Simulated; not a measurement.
# Molecular dynamics of MoS$_{2}$

The input (input.yaml):

```yaml
accuracy: low
crystal:
  lattice:
    - [-3.16, -1.824427, 6.109997]
    - [3.16, -1.824427, 6.109997]
    - [0.0, 3.648854, 6.109997]
  atoms:
    - { symbol: Mo, position: [0.0, 0.0, 0.0] }
    - { symbol: S, position: [0.25, 0.25, 0.25] }
    - { symbol: S, position: [0.417, 0.417, 0.417] }
    - { symbol: Mo, position: [0.5, 0.5, 0.0] }
    - { symbol: S, position: [0.75, 0.75, 0.25] }
    - { symbol: S, position: [0.917, 0.917, 0.417] }
    - { symbol: Mo, position: [0.5, 0.0, 0.5] }
    - { symbol: S, position: [0.75, 0.25, 0.75] }
    - { symbol: S, position: [0.917, 0.417, 0.917] }
    - { symbol: Mo, position: [0.0, 0.5, 0.5] }
    - { symbol: S, position: [0.25, 0.75, 0.75] }
    - { symbol: S, position: [0.417, 0.917, 0.917] }
basis:
  ecutwfc: 500.0
kpoints:
  mp_grid: { grid: [2, 2, 2] }
hamiltonian:
  xc: r2scan
  dispersion: d3bj
  pseudopotentials: { kind: paw, paw: { folder: soft_1 } }
scf:
  occupations: { method: fermi_dirac, width: 0.36 }
  lower_state_search: "off"
md:
  timestep: 2
  n_steps: 270
  ensemble: nvt_langevin
  temperature: 300.0
  initial_velocities: maxwell_boltzmann
  seed: 175928
  friction: 0.02
  temperature_schedule: [{ n_steps: 270, end_temperature: 4200.0 }]
```

Command:

```bash
$ dft run input.yaml --threads 2 --pin off --max-ram 5120MiB --backend cpu --events-out ev --progress --plain --runs-dir out
```

It starts from an unrelaxed structure (largest force component 0.53 eV/Å).

Output, in part (step lines):

```
md step     0: t =     0.00 fs  T =   275.0 K (target 300.0 K)  F+E_penalty+E_count = -27131.40165919 eV  E_kin = 0.426558 eV  (12 SCF iters)
[... lines left out ...]
```

The steps, from the saved trajectory:

| time (fs) | T (K) | potential energy less start (eV) |
| --- | --- | --- |
| 0 | 275 | 0.000 |
| 18 | 193 | 0.260 |
| 36 | 183 | 0.338 |
| 54 | 426 | 0.305 |
| 72 | 444 | 0.593 |
| 90 | 680 | 0.544 |
| 108 | 759 | 0.984 |
| 126 | 1073 | 1.148 |
| 144 | 1239 | 1.356 |
| 162 | 1013 | 2.047 |
| 180 | 1587 | 1.619 |
| 198 | 1306 | 2.341 |
| 216 | 2034 | 1.334 |
| 234 | 1874 | 3.039 |
| 252 | 1773 | 2.450 |
| 270 | 1802 | 2.121 |
| 288 | 1540 | 2.788 |
| 306 | 2528 | 3.389 |
| 324 | 1839 | 2.801 |
| 342 | 2367 | 2.593 |
| 360 | 2284 | 4.097 |
| 378 | 2358 | 3.540 |
| 396 | 2257 | 3.319 |
| 414 | 1972 | 3.361 |
| 432 | 2089 | 4.100 |
| 450 | 3248 | 4.619 |
| 468 | 4640 | 4.793 |
| 486 | 2738 | 7.067 |
| 504 | 3225 | 8.154 |
| 522 | 3954 | 8.321 |
| 540 | 4380 | 9.265 |

All steps were run. The schedule's set-point averaged 3225 K over the second half and the system 2790 K. A run of 0.54 ps of so small a system gives no equilibrium averages. Limits of this set-up: coarse k mesh, low accuracy level.

Mean squared displacements from the first frame to the last, about the centre of mass: Mo 0.18 Å², S 0.27 Å².

Last frame:

```xyz
12
Lattice="-3.1600 -1.8244 6.1100 3.1600 -1.8244 6.1100 0.0000 3.6489 6.1100" Properties=species:S:1:pos:R:3
Mo 0.351 0.393 -0.011
S 0.765 0.510 3.772
S 0.601 0.261 6.975
Mo 0.367 -1.918 6.247
S 0.226 -1.413 10.110
S 0.019 -1.318 13.597
Mo -0.981 0.832 5.611
S -1.430 1.391 10.230
S -1.460 0.892 14.195
Mo 1.971 1.375 5.513
S 2.072 1.152 10.619
S 1.764 0.717 13.621
```

Run time: 53 min on 2 threads of Arm Neoverse V1 (shared host), peak memory 0.98 GiB.
